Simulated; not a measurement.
## BeAu₃, space group Pm-3m: a charge-density difference against the sublattices, step by step

Program: the Python package of the program (0.2.0).

The cells in order, each with its output:

**Cell 1**
```python
import dft
import numpy as np

vectors0 = np.array([
    [4.011706, 0.0, 0.0],
    [0.0, 4.011706, 0.0],
    [0.0, 0.0, 4.011706],
])
sites = [
    ("Be", (0.0, 0.0, 0.0)),
    ("Au", (0.0, 0.5, 0.5)),
    ("Au", (0.5, 0.0, 0.5)),
    ("Au", (0.5, 0.5, 0.0)),
]
```

**Cell 2**
```python
def crystal_on(cell):
    crystal = dft.Crystal(lattice=dft.Lattice.of(cell))
    for symbol, position in sites:
        crystal = crystal.atom(symbol, position)
    return crystal
```

**Cell 3**
```python
def solve(crystal):
    return (
        crystal.calculation()
        .functional("pbe")
        .occupations("fermi_dirac", width=0.15)
        .basis(460, grid_basis="typed")
        .kpoints(6, 6, 6)
        .density()
        .run(threads=1)
    )
```

**Cell 4**
```python
whole = solve(crystal_on(vectors0))
difference = whole.density().channels[0].density_e_per_ang3.copy()
binding = whole.report["free_energy_ev"]
for element in ["Be", "Au"]:
    part = dft.Crystal(lattice=dft.Lattice.of(vectors0))
    for symbol, position in sites:
        if symbol == element:
            part = part.atom(symbol, position)
    alone = solve(part)
    difference -= alone.density().channels[0].density_e_per_ang3
    binding -= alone.report["free_energy_ev"]
    print(f"{element} sublattice: {alone.report['n_electrons']:g} electrons, {alone.report['n_iterations']} iterations")
```
Output:
```text
Be sublattice: 2 electrons, 6 iterations
Au sublattice: 57 electrons, 6 iterations
```

**Cell 5**
```python
voxel = abs(np.linalg.det(vectors0)) / difference.size
print(f"energy of the crystal less its unpolarised sublattices: {binding / len(sites):.4f} eV/atom")
print(f"net charge of the difference {difference.sum() * voxel:.5f} e, charge rearranged {0.5 * np.abs(difference).sum() * voxel:.3f} e")
print(f"extremes {difference.min():.4f} and {difference.max():.4f} e/A^3")
for (symbol, position) in sites:
    index = tuple(int(round(p * n)) % n for p, n in zip(position, difference.shape))
    print(f"  change of the pseudo-density at the grid point nearest {symbol}: {difference[index]:+.4f} e/A^3")
profile = difference.mean(axis=(0, 1))
print("planar mean along the third vector:", np.round(profile[:: max(len(profile) // 12, 1)], 4))
```
Output:
```text
energy of the crystal less its unpolarised sublattices: -0.8782 eV/atom
net charge of the difference 0.00000 e, charge rearranged 0.274 e
extremes -0.1089 and 0.0291 e/A^3
  change of the pseudo-density at the grid point nearest Be: -0.0135 e/A^3
  change of the pseudo-density at the grid point nearest Au: -0.0216 e/A^3
  change of the pseudo-density at the grid point nearest Au: -0.0216 e/A^3
  change of the pseudo-density at the grid point nearest Au: -0.0216 e/A^3
planar mean along the third vector: [-0.0066 -0.0016  0.0027  0.0053  0.0046 -0.0008 -0.0055 -0.0015 -0.0015
 -0.0055 -0.0008  0.0046  0.0053  0.0027 -0.0016]
```

What to keep in mind:
- Spin-orbit coupling, which matters for elements this heavy, is left out.
- The fields are valence quantities on the plane-wave grid; their values near the nuclei depend on the potentials.
- This cell is a computed structure, which may not be the phase found in nature.
- Charge moved counts every rearrangement, bonding and polarisation too, and is no transfer between atoms; the bare sublattices are artificial references. Values near the nuclei depend on the potentials.
- Finished in 5.4 s on 1 thread of Arm Neoverse V1, with other jobs on the host, peak memory 0.39 GiB.
